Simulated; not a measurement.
**ClFH4HfN2: one molecule under many settings**

Aim: run ClFH4HfN2 under a spread of inputs, and see what each costs and gives.

Computed with an electronic-structure code, Gaussian basis. Level: the settings change from run to run.

## Step 1: The relaxed structure

The geometry comes from an earlier relaxation with PBE0-D4 in a triple-zeta def2 set; it is a stationary point, not always the lowest conformer. Hf takes a core potential in def2 sets; no spin-orbit term is included.

SMILES `[NH2][Hf]([NH2])([F])[Cl]`, 9 atoms, charge 0, spin multiplicity 1.

Atoms are counted from 1 here; the program's logs count them from 0.

Bond lengths: N1–Hf2 2.016 Å, N1–H6 1.011 Å, N1–H7 1.011 Å, Hf2–N3 2.021 Å, Hf2–F4 1.910 Å, Hf2–Cl5 2.372 Å, N3–H8 1.010 Å, N3–H9 1.011 Å. Angles: Hf2–N1–H6 126.2°, Hf2–N1–H7 124.9°, H6–N1–H7 108.7°, N1–Hf2–N3 106.0°, N1–Hf2–F4 109.9°, N1–Hf2–Cl5 110.7°, N3–Hf2–F4 109.0°, N3–Hf2–Cl5 109.3°, F4–Hf2–Cl5 111.8°, Hf2–N3–H8 125.9°, Hf2–N3–H9 125.2°, H8–N3–H9 108.9°.

## Step 2: SPW92/def2-TZVPD

This run has high accuracy, the search for lower states set to light.

The input, in.yaml:

```yaml
crystal:
  periodic: [false, false, false]
  atoms:
    - {symbol: N, position_ang: [1.064993, 1.300011, -0.217226]}
    - {symbol: Hf, position_ang: [-0.305785, -0.125166, -0.609137]}
    - {symbol: N, position_ang: [-0.493851, -1.198467, 1.092664]}
    - {symbol: F, position_ang: [0.325351, -1.271078, -2.001179]}
    - {symbol: Cl, position_ang: [-2.397948, 0.850725, -1.154189]}
    - {symbol: H, position_ang: [2.029238, 1.299904, -0.520579]}
    - {symbol: H, position_ang: [0.869498, 2.179183, 0.242934]}
    - {symbol: H, position_ang: [-0.033420, -1.004160, 1.969815]}
    - {symbol: H, position_ang: [-1.058077, -2.030932, 1.196886]}
basis:
  gaussian: {orbitals: def2-TZVPD}
hamiltonian: {xc: {name: SPW92}}
accuracy: high
scf: {lower_state_search: light}
output: {forces: true}
```

Started as:

```sh
dft run in.yaml --threads 4 --pin off --events-out ev --progress --plain --max-ram 10444MiB
```

What it wrote, cut to the lines that bear on the results:

```text
Functional definition: SPW92
  name "SPW92"
  cite "Dirac, Proc. Camb. Phil. Soc. 26, 376 (1930) doi:10.1017/S0305004100016108"
  cite "Slater, Phys. Rev. 81, 385 (1951) doi:10.1103/PhysRev.81.385"
  cite "Perdew & Wang, Phys. Rev. B 45, 13244 (1992) doi:10.1103/PhysRevB.45.13244"
[...]
3955 factors; integrals over basis functions are off by at most 1.1e-6 eV
[...]
mean field -19515.95716084 eV, -717.1981972701 hartree, gradient 2.0e-8 eV, S^2 0.000000; 0 other end points of the search recorded, 0 dependent functions left out
[...]
reference -19515.95716770 eV, -717.1981975223 hartree; 28, 28 occupied and 211, 211 virtual orbitals, 3955 factors
Total energy: -19515.95716770 eV, -717.1981975223 hartree
Atom 0 at     1.064993     1.300011    -0.217226 Å, force    -0.479706    -0.545353    -0.081247 eV/Å
Atom 1 at    -0.305785    -0.125166    -0.609137 Å, force    -0.087646     0.043378    -0.095867 eV/Å
Atom 2 at    -0.493851    -1.198467     1.092664 Å, force     0.071108     0.395677    -0.580602 eV/Å
Atom 3 at     0.325351    -1.271078    -2.001179 Å, force    -0.053816     0.106295     0.152646 eV/Å
Atom 4 at    -2.397948     0.850725    -1.154189 Å, force     0.240909    -0.108151     0.079553 eV/Å
Atom 5 at     2.029238     1.299904    -0.520579 Å, force     0.485537    -0.027770    -0.167412 eV/Å
Atom 6 at     0.869498     2.179183     0.242934 Å, force    -0.131297     0.435481     0.235112 eV/Å
Atom 7 at    -0.033420    -1.004160     1.969815 Å, force     0.247714     0.119764     0.438247 eV/Å
Atom 8 at    -1.058077    -2.030932     1.196886 Å, force    -0.292803    -0.419321     0.019570 eV/Å
Dipole moment:     0.402255     0.087828     0.489934 e Å
```

Run time: 12 s. Hardware: 4 threads of Arm Neoverse V2, shared host; peak memory 1.4 GiB.

Largest force 0.731 eV/Å, dipole 3.07 D.

## Step 3: SVWN5/def2-mTZVP

Options: atoms shaken by 0.08 Å.

The input, in.yaml:

```yaml
crystal:
  periodic: [false, false, false]
  atoms:
    - {symbol: N, position_ang: [1.150227, 1.270708, -0.351383]}
    - {symbol: Hf, position_ang: [-0.278550, -0.128761, -0.622147]}
    - {symbol: N, position_ang: [-0.276022, -1.129759, 1.011597]}
    - {symbol: F, position_ang: [0.411895, -1.308663, -2.053267]}
    - {symbol: Cl, position_ang: [-2.404456, 0.903655, -1.210866]}
    - {symbol: H, position_ang: [1.949909, 1.230546, -0.540492]}
    - {symbol: H, position_ang: [0.907610, 2.063740, 0.091400]}
    - {symbol: H, position_ang: [0.048072, -1.062139, 1.960789]}
    - {symbol: H, position_ang: [-1.060580, -2.077307, 1.205417]}
basis:
  gaussian: {orbitals: def2-mTZVP}
hamiltonian: {xc: {name: SVWN5}}
output: {forces: true}
```

Same command.

What it wrote, cut to the lines that bear on the results:

```text
Functional definition: SVWN5
  name "SVWN5"
  cite "Dirac, Proc. Camb. Phil. Soc. 26, 376 (1930) doi:10.1017/S0305004100016108"
  cite "Slater, Phys. Rev. 81, 385 (1951) doi:10.1103/PhysRev.81.385"
  cite "Vosko, Wilk & Nusair, Can. J. Phys. 58, 1200 (1980) doi:10.1139/p80-159"
[...]
1152 factors; their error is unknown
[...]
mean field -19512.68697706 eV, -717.0780202328 hartree, gradient 3.3e-5 eV, S^2 0.000000; 0 other end points of the search recorded, 0 dependent functions left out
[...]
reference -19512.68701688 eV, -717.0780216959 hartree; 28, 28 occupied and 99, 99 virtual orbitals, 1152 factors
Total energy: -19512.68701688 eV, -717.0780216959 hartree
Atom 0 at     1.150227     1.270708    -0.351383 Å, force   -15.342970    -3.116306     1.941295 eV/Å
Atom 1 at    -0.278550    -0.128761    -0.622147 Å, force     0.413317     0.656433    -3.490571 eV/Å
Atom 2 at    -0.276022    -1.129759     1.011597 Å, force    -3.528802    -4.865314     2.447816 eV/Å
Atom 3 at     0.411895    -1.308663    -2.053267 Å, force    -0.573478     0.778008     1.101167 eV/Å
Atom 4 at    -2.404456     0.903655    -1.210866 Å, force     0.603418    -0.326922     0.317936 eV/Å
Atom 5 at     1.949909     1.230546    -0.540492 Å, force    16.134122    -0.839202    -3.909219 eV/Å
Atom 6 at     0.907610     2.063740     0.091400 Å, force    -1.072532     3.935343     2.101583 eV/Å
Atom 7 at     0.048072    -1.062139     1.960789 Å, force     0.754069     0.481506     0.700502 eV/Å
Atom 8 at    -1.060580    -2.077307     1.205417 Å, force     2.612855     3.296454    -1.210509 eV/Å
Dipole moment:     0.309230     0.000055     0.797370 e Å
```

Wall time 0.9 s (4 threads of Arm Neoverse V2, shared host).

Largest force 16.622 eV/Å, dipole 4.11 D.

## Step 4: HSE06/def2-SVPD

Set apart from the defaults: finite nuclei, a point charge of -1.00 e beside it, D4 dispersion.

The input, in.yaml:

```yaml
crystal:
  periodic: [false, false, false]
  atoms:
    - {symbol: N, position_ang: [1.064993, 1.300011, -0.217226]}
    - {symbol: Hf, position_ang: [-0.305785, -0.125166, -0.609137]}
    - {symbol: N, position_ang: [-0.493851, -1.198467, 1.092664]}
    - {symbol: F, position_ang: [0.325351, -1.271078, -2.001179]}
    - {symbol: Cl, position_ang: [-2.397948, 0.850725, -1.154189]}
    - {symbol: H, position_ang: [2.029238, 1.299904, -0.520579]}
    - {symbol: H, position_ang: [0.869498, 2.179183, 0.242934]}
    - {symbol: H, position_ang: [-0.033420, -1.004160, 1.969815]}
    - {symbol: H, position_ang: [-1.058077, -2.030932, 1.196886]}
basis:
  gaussian: {orbitals: def2-SVPD, nuclear_model: gaussian, point_charges: [{charge: -1.00, position_ang: [6.374, 0.057, -0.967]}]}
hamiltonian: {xc: {name: HSE06}, dispersion: d4}
output: {forces: true}
```

Same command.

What it wrote, cut to the lines that bear on the results:

```text
Functional definition: HSE06
  name "HSE06"
  cite "Heyd, Scuseria & Ernzerhof, J. Chem. Phys. 118, 8207 (2003) doi:10.1063/1.1564060"
  cite "Krukau, Vydrov, Izmaylov & Scuseria, J. Chem. Phys. 125, 224106 (2006) doi:10.1063/1.2404663"
  cite "Heyd & Scuseria, J. Chem. Phys. 120, 7274 (2004) doi:10.1063/1.1668634"
  cite "Ernzerhof & Perdew, J. Chem. Phys. 109, 3313 (1998) doi:10.1063/1.476928"
  cite "Perdew, Burke & Ernzerhof, Phys. Rev. Lett. 77, 3865 (1996) doi:10.1103/PhysRevLett.77.3865"
  parent pbe
[...]
  # The whole range is PBE's own exchange, as in plane waves. The composition of these papers is wPBEh.
[...]
1490 factors; integrals over basis functions are off by at most 1.1e-3 eV
160 factors; integrals over basis functions are off by at most 1.9e-6 eV
[...]
Total energy: -19579.92765616 eV, -719.5490696121 hartree
Atom 0 at     1.064993     1.300011    -0.217226 Å, force    -0.461744    -0.182338    -0.021751 eV/Å
Atom 1 at    -0.305785    -0.125166    -0.609137 Å, force     0.698054     0.223928     0.101885 eV/Å
Atom 2 at    -0.493851    -1.198467     1.092664 Å, force    -0.136696     0.035490     0.023448 eV/Å
Atom 3 at     0.325351    -1.271078    -2.001179 Å, force    -0.018011    -0.237619    -0.246612 eV/Å
Atom 4 at    -2.397948     0.850725    -1.154189 Å, force    -0.431050     0.181461    -0.084035 eV/Å
Atom 5 at     2.029238     1.299904    -0.520579 Å, force     0.383569    -0.093777    -0.080939 eV/Å
Atom 6 at     0.869498     2.179183     0.242934 Å, force    -0.025979     0.168963     0.109174 eV/Å
Atom 7 at    -0.033420    -1.004160     1.969815 Å, force     0.153238     0.035393     0.170843 eV/Å
Atom 8 at    -1.058077    -2.030932     1.196886 Å, force    -0.085740    -0.170301     0.004448 eV/Å
Dipole moment:     0.641048     0.099454     0.495269 e Å
```

It took 3 s on 4 threads of Arm Neoverse V2, shared host; peak memory 0.45 GiB.

Largest force 0.740 eV/Å, dipole 3.92 D.

## Step 5: wPBEh/def2-TZVPD

Edit in.yaml of step 4 so:

```diff
@@ -13,4 +13,4 @@
 basis:
-  gaussian: {orbitals: def2-SVPD, nuclear_model: gaussian, point_charges: [{charge: -1.00, position_ang: [6.374, 0.057, -0.967]}]}
-hamiltonian: {xc: {name: HSE06}, dispersion: d4}
+  gaussian: {orbitals: def2-TZVPD}
+hamiltonian: {xc: {name: wPBEh}}
 output: {forces: true}
```

Launched as before.

What it wrote, cut to the lines that bear on the results:

```text
Functional definition: wPBEh
  name "wPBEh"
  cite "Heyd, Scuseria & Ernzerhof, J. Chem. Phys. 118, 8207 (2003) doi:10.1063/1.1564060"
  cite "Krukau, Vydrov, Izmaylov & Scuseria, J. Chem. Phys. 125, 224106 (2006) doi:10.1063/1.2404663"
  cite "Heyd & Scuseria, J. Chem. Phys. 120, 7274 (2004) doi:10.1063/1.1668634"
  cite "Ernzerhof & Perdew, J. Chem. Phys. 109, 3313 (1998) doi:10.1063/1.476928"
  cite "Perdew, Burke & Ernzerhof, Phys. Rev. Lett. 77, 3865 (1996) doi:10.1103/PhysRevLett.77.3865"
  parent pbe
[...]
1506 factors; their error is unknown
158 factors; integrals over basis functions are off by at most 8.6e-6 eV
[...]
mean field -19592.04733002 eV, -719.9944594117 hartree, gradient 5.7e-5 eV, S^2 0.000000; 0 other end points of the search recorded, 0 dependent functions left out
[...]
reference -19592.04740842 eV, -719.9944622928 hartree; 28, 28 occupied and 211, 211 virtual orbitals, 1506 factors
Total energy: -19592.04740842 eV, -719.9944622928 hartree
Atom 0 at     1.064993     1.300011    -0.217226 Å, force     0.031686     0.032428     0.010026 eV/Å
Atom 1 at    -0.305785    -0.125166    -0.609137 Å, force    -0.049092     0.028469    -0.010588 eV/Å
Atom 2 at    -0.493851    -1.198467     1.092664 Å, force    -0.002598    -0.022645     0.043542 eV/Å
Atom 3 at     0.325351    -1.271078    -2.001179 Å, force     0.036260    -0.058444    -0.071239 eV/Å
Atom 4 at    -2.397948     0.850725    -1.154189 Å, force    -0.041664     0.020477    -0.013113 eV/Å
Atom 5 at     2.029238     1.299904    -0.520579 Å, force     0.013989     0.014284     0.001574 eV/Å
Atom 6 at     0.869498     2.179183     0.242934 Å, force     0.014898     0.014415     0.002503 eV/Å
Atom 7 at    -0.033420    -1.004160     1.969815 Å, force    -0.000436    -0.014540     0.020451 eV/Å
Atom 8 at    -1.058077    -2.030932     1.196886 Å, force    -0.003042    -0.014444     0.016843 eV/Å
Dipole moment:     0.395017     0.085916     0.483256 e Å
```

Wall time 5.5 s (4 threads of Arm Neoverse V2, shared host); peak memory 0.78 GiB.

Largest force 0.099 eV/Å, dipole 3.03 D.

## Step 6: r2SCAN/def2-SVP

This run has the search for lower states set to full.

Edit in.yaml of step 5 so:

```diff
@@ -13,4 +13,5 @@
 basis:
-  gaussian: {orbitals: def2-TZVPD}
-hamiltonian: {xc: {name: wPBEh}}
+  gaussian: {orbitals: def2-SVP}
+hamiltonian: {xc: {name: r2SCAN}}
+scf: {lower_state_search: full}
 output: {forces: true}
```

The command is unchanged.

What it wrote, cut to the lines that bear on the results:

```text
Functional definition: r2SCAN
  name "r2SCAN"
  cite "Furness, Kaplan, Ning, Perdew & Sun, J. Phys. Chem. Lett. 11, 8208 (2020) doi:10.1021/acs.jpclett.0c02405"
  cite "Furness, Kaplan, Ning, Perdew & Sun, J. Phys. Chem. Lett. 11, 9248 (2020) doi:10.1021/acs.jpclett.0c03077"
  parent r2scan
[...]
1233 factors; their error is unknown
[...]
mean field -19587.02183143 eV, -719.8097757447 hartree, gradient 7.9e-6 eV, S^2 0.000000; 3 other end points of the search recorded, 0 dependent functions left out
[...]
reference -19587.02186099 eV, -719.8097768311 hartree; 28, 28 occupied and 84, 84 virtual orbitals, 1233 factors
Total energy: -19587.02186099 eV, -719.8097768311 hartree
Atom 0 at     1.064993     1.300011    -0.217226 Å, force    -0.221909    -0.289145    -0.025847 eV/Å
Atom 1 at    -0.305785    -0.125166    -0.609137 Å, force    -0.057145     0.069598     0.009991 eV/Å
Atom 2 at    -0.493851    -1.198467     1.092664 Å, force     0.061563     0.219401    -0.290064 eV/Å
Atom 3 at     0.325351    -1.271078    -2.001179 Å, force     0.118970    -0.191134    -0.196373 eV/Å
Atom 4 at    -2.397948     0.850725    -1.154189 Å, force    -0.205385     0.096282    -0.037190 eV/Å
Atom 5 at     2.029238     1.299904    -0.520579 Å, force     0.399813     0.045758    -0.105723 eV/Å
Atom 6 at     0.869498     2.179183     0.242934 Å, force    -0.035296     0.369903     0.178162 eV/Å
Atom 7 at    -0.033420    -1.004160     1.969815 Å, force     0.156780     0.022139     0.387466 eV/Å
Atom 8 at    -1.058077    -2.030932     1.196886 Å, force    -0.217391    -0.342802     0.079580 eV/Å
Dipole moment:     0.446439     0.081256     0.536102 e Å
```

Run time: 6 s. Hardware: 4 threads of Arm Neoverse V2, shared host; peak memory 0.26 GiB.

Largest force 0.419 eV/Å, dipole 3.37 D.

## Step 7: B3LYP/def2-mTZVP

Options: D4 dispersion.

Edit in.yaml of step 6 so:

```diff
@@ -13,5 +13,3 @@
 basis:
-  gaussian: {orbitals: def2-SVP}
-hamiltonian: {xc: {name: r2SCAN}}
-scf: {lower_state_search: full}
-output: {forces: true}
+  gaussian: {orbitals: def2-mTZVP}
+hamiltonian: {xc: {name: B3LYP}, dispersion: d4}
```

Launched as before.

What it wrote, cut to the lines that bear on the results:

```text
Functional definition: B3LYP
  name "B3LYP"
  cite "Stephens, Devlin, Chabalowski & Frisch, J. Phys. Chem. 98, 11623 (1994) doi:10.1021/j100096a001"
  cite "Becke, Phys. Rev. A 38, 3098 (1988) doi:10.1103/PhysRevA.38.3098"
  cite "Lee, Yang & Parr, Phys. Rev. B 37, 785 (1988) doi:10.1103/PhysRevB.37.785"
  cite "Vosko, Wilk & Nusair, Can. J. Phys. 58, 1200 (1980) doi:10.1139/p80-159"
[...]
1181 factors; their error is unknown
[...]
mean field -19601.40966594 eV, -720.3385189108 hartree, gradient 4.1e-5 eV, S^2 0.000000; 0 other end points of the search recorded, 0 dependent functions left out
reference -19601.40994503 eV, -720.3385291668 hartree; 28, 28 occupied and 99, 99 virtual orbitals, 1181 factors
Total energy: -19601.69715960 eV, -720.3490841078 hartree
```

Run time: 1.2 s. Hardware: 4 threads of Arm Neoverse V2, shared host; peak memory 0.25 GiB.

## Step 8: HF/def2-TZVPP

Set apart from the defaults: relativity set to scalar, high accuracy.

Edit in.yaml of step 7 so:

```diff
@@ -13,3 +13,4 @@
 basis:
-  gaussian: {orbitals: def2-mTZVP}
-hamiltonian: {xc: {name: B3LYP}, dispersion: d4}
+  gaussian: {orbitals: def2-TZVPP}
+hamiltonian: {xc: {name: HF}, pseudopotentials: {relativity: scalar}}
+accuracy: high
```

Same command.

What it wrote:

```text
Functional definition: HF
  name "HF"
  cite "Fock, Z. Phys. 61, 126 (1930) doi:10.1007/BF01340294"
  parent pbe
  exchange = exact_x
  correlation = 0
4229 factors; integrals over basis functions are off by at most 1.2e-6 eV
mean field evaluation 1: about -19569.0409 eV, gradient 6.1e1 eV
mean field evaluation 2: about -19569.1500 eV, gradient 6.2e1 eV
mean field evaluation 4: about -19576.1340 eV, gradient 3.4e0 eV
mean field evaluation 8: about -19576.1911 eV, gradient 1.4e-1 eV
mean field evaluation 16: about -19576.1911 eV, gradient 3.2e-8 eV
mean field -19576.19114076 eV, -719.4117552042 hartree, gradient 3.2e-8 eV, S^2 0.000000; 0 other end points of the search recorded, 0 dependent functions left out
reference -19576.19114076 eV, -719.4117552042 hartree; 28, 28 occupied and 219, 219 virtual orbitals, 4229 factors
Total energy: -19576.19114076 eV, -719.4117552042 hartree
Relativity: scalar
```

Run time: 11 s. Hardware: 4 threads of Arm Neoverse V2, shared host; peak memory 1.6 GiB.

## Step 9: PBEsol/def2-SVPD

Options: charge +1, multiplicity 2.

Edit in.yaml of step 8 so:

```diff
@@ -13,4 +13,6 @@
 basis:
-  gaussian: {orbitals: def2-TZVPP}
-hamiltonian: {xc: {name: HF}, pseudopotentials: {relativity: scalar}}
-accuracy: high
+  gaussian: {orbitals: def2-SVPD}
+total_charge: 1
+magnetization: {spin_polarized: true, initial_magnetization: 1}
+hamiltonian: {xc: {name: PBEsol}}
+output: {forces: true}
```

Launched as before.

What it wrote, cut to the lines that bear on the results:

```text
Functional definition: PBEsol
  name "PBEsol"
  cite "Perdew et al., Phys. Rev. Lett. 100, 136406 (2008) doi:10.1103/PhysRevLett.100.136406"
  cite "Perdew, Burke & Ernzerhof, Phys. Rev. Lett. 77, 3865 (1996) doi:10.1103/PhysRevLett.77.3865"
  parent pbesol
[...]
1387 factors; their error is unknown
[...]
mean field -19530.02975263 eV, -717.7153554797 hartree, gradient 1.7e-5 eV, S^2 0.755242; 6 other end points of the search recorded, 0 dependent functions left out
[...]
reference -19530.02981342 eV, -717.7153577135 hartree; 28, 27 occupied and 129, 130 virtual orbitals, 1387 factors
Total energy: -19530.02981342 eV, -717.7153577135 hartree
Atom 0 at     1.064993     1.300011    -0.217226 Å, force    -0.055303    -0.127360    -0.001395 eV/Å
Atom 1 at    -0.305785    -0.125166    -0.609137 Å, force    -0.721868    -0.156822    -2.362954 eV/Å
Atom 2 at    -0.493851    -1.198467     1.092664 Å, force     0.039676    -0.220019     0.214849 eV/Å
Atom 3 at     0.325351    -1.271078    -2.001179 Å, force    -0.208342     0.357585     0.571156 eV/Å
Atom 4 at    -2.397948     0.850725    -1.154189 Å, force     0.324000    -0.051724     0.235906 eV/Å
Atom 5 at     2.029238     1.299904    -0.520579 Å, force     0.956988    -0.009595    -0.301520 eV/Å
Atom 6 at     0.869498     2.179183     0.242934 Å, force    -0.144236     0.853425     0.487970 eV/Å
Atom 7 at    -0.033420    -1.004160     1.969815 Å, force     0.200577     0.358968     1.080307 eV/Å
Atom 8 at    -1.058077    -2.030932     1.196886 Å, force    -0.391493    -1.004459     0.075681 eV/Å
Dipole moment:     0.480188     0.161761     1.043696 e Å
```

Wall time 10 s (4 threads of Arm Neoverse V2, shared host); peak memory 0.48 GiB.

Largest force 2.476 eV/Å, ⟨S²⟩ 0.755.

## Step 10: wB97M-V/def2-TZVP

Options: unrestricted orbitals, coordinates scaled by 1.05.

The input, in.yaml:

```yaml
crystal:
  periodic: [false, false, false]
  atoms:
    - {symbol: N, position_ang: [1.118243, 1.365012, -0.228087]}
    - {symbol: Hf, position_ang: [-0.321074, -0.131425, -0.639594]}
    - {symbol: N, position_ang: [-0.518544, -1.258390, 1.147298]}
    - {symbol: F, position_ang: [0.341619, -1.334632, -2.101238]}
    - {symbol: Cl, position_ang: [-2.517845, 0.893261, -1.211898]}
    - {symbol: H, position_ang: [2.130700, 1.364899, -0.546608]}
    - {symbol: H, position_ang: [0.912973, 2.288142, 0.255081]}
    - {symbol: H, position_ang: [-0.035091, -1.054368, 2.068306]}
    - {symbol: H, position_ang: [-1.110981, -2.132479, 1.256731]}
basis:
  gaussian: {orbitals: def2-TZVP}
magnetization: {spin_polarized: true, initial_magnetization: 0}
hamiltonian: {xc: {name: wB97M-V}}
```

The command is unchanged.

What it wrote, cut to the lines that bear on the results:

```text
Functional definition: wB97M-V
  name "wB97M-V"
  cite "Mardirossian & Head-Gordon, J. Chem. Phys. 144, 214110 (2016) doi:10.1063/1.4952647"
  cite "Becke, J. Chem. Phys. 107, 8554 (1997) doi:10.1063/1.475007"
  cite "Vydrov & Van Voorhis, J. Chem. Phys. 133, 244103 (2010) doi:10.1063/1.3521275"
  # Of w^i u^j: cxij and so on, Table III.
[...]
  gx(w, u) = 1 - cx + cx01*u + cx10*w
  gss(w, u) = css00 + css04*u^4 + css10*w + css20*w^2 + css43*w^4*u^3
  gos(w, u) = cos00 + cos10*w + (cos20 + cos21*u)*w^2 + (cos60 + cos61*u)*w^6
[...]
      + integral(e_c_pw_mod_opposite_spin*gos(b97_w_opposite, b97_u_opposite)) + vv10(b, c)
1263 factors; their error is unknown
290 factors; integrals over basis functions are off by at most 2.6e-5 eV
[...]
mean field -19596.27697088 eV, -720.1498958462 hartree, gradient 1.8e-5 eV, S^2 0.000000; 0 other end points of the search recorded, 0 dependent functions left out
reference -19596.27702322 eV, -720.1498977697 hartree; 28, 28 occupied and 166, 166 virtual orbitals, 1263 factors
Total energy: -19596.27702322 eV, -720.1498977697 hartree
```

Run time: 15 s. Hardware: 4 threads of Arm Neoverse V2, shared host; peak memory 0.96 GiB.

⟨S²⟩ 0.000.

## Step 11: All runs side by side

| level | charge | multiplicity | geometry | functions | energy (eV) | time |
| --- | --- | --- | --- | --- | --- | --- |
| SPW92/def2-TZVPD | 0 | 1 | relaxed | 239 | -19515.957 | 12 s |
| SVWN5/def2-mTZVP | 0 | 1 | shaken | 127 | -19512.687 | 0.9 s |
| HSE06/def2-SVPD | 0 | 1 | relaxed, point charge | 157 | -19579.928 | 3 s |
| wPBEh/def2-TZVPD | 0 | 1 | relaxed | 239 | -19592.047 | 5.5 s |
| r2SCAN/def2-SVP | 0 | 1 | relaxed | 112 | -19587.022 | 6 s |
| B3LYP/def2-mTZVP | 0 | 1 | relaxed | 127 | -19601.697 | 1.2 s |
| HF/def2-TZVPP | 0 | 1 | relaxed | 247 | -19576.191 | 11 s |
| PBEsol/def2-SVPD | 1 | 2 | relaxed | 157 | -19530.030 | 10 s |
| wB97M-V/def2-TZVP | 0 | 1 | scaled | 194 | -19596.277 | 15 s |

## Step 12: Outcome

| quantity | value |
| --- | --- |
| runs | 9 |
| quickest | SVWN5/def2-mTZVP, 0.9 s |
| slowest | wB97M-V/def2-TZVP, 15 s |
| spread of total energies, same state and geometry | 85.7 eV |
| dipole, same state and geometry | 3.03 to 3.37 D |

**Reading.** Run time spans a factor of 16, from SVWN5/def2-mTZVP to wB97M-V/def2-TZVP. The jobs differ in tasks and options as well as level. Total energies at one charge and spin differ by 86 eV between levels, so only differences within one level mean anything. Some of these runs are scalar-relativistic and others not, which shifts the totals of all-electron atoms past neon by eV; core potentials, where a basis has them, take the core out of the total altogether. At the PBE0-D4/def2-TZVP geometry and in the same state, runs without warnings or point charges leave forces up to 0.73 eV/Å (SPW92/def2-TZVPD), against 16.6 eV/Å where the atoms were moved. At that geometry and state the dipole changes by 11 % between the lowest and highest value.
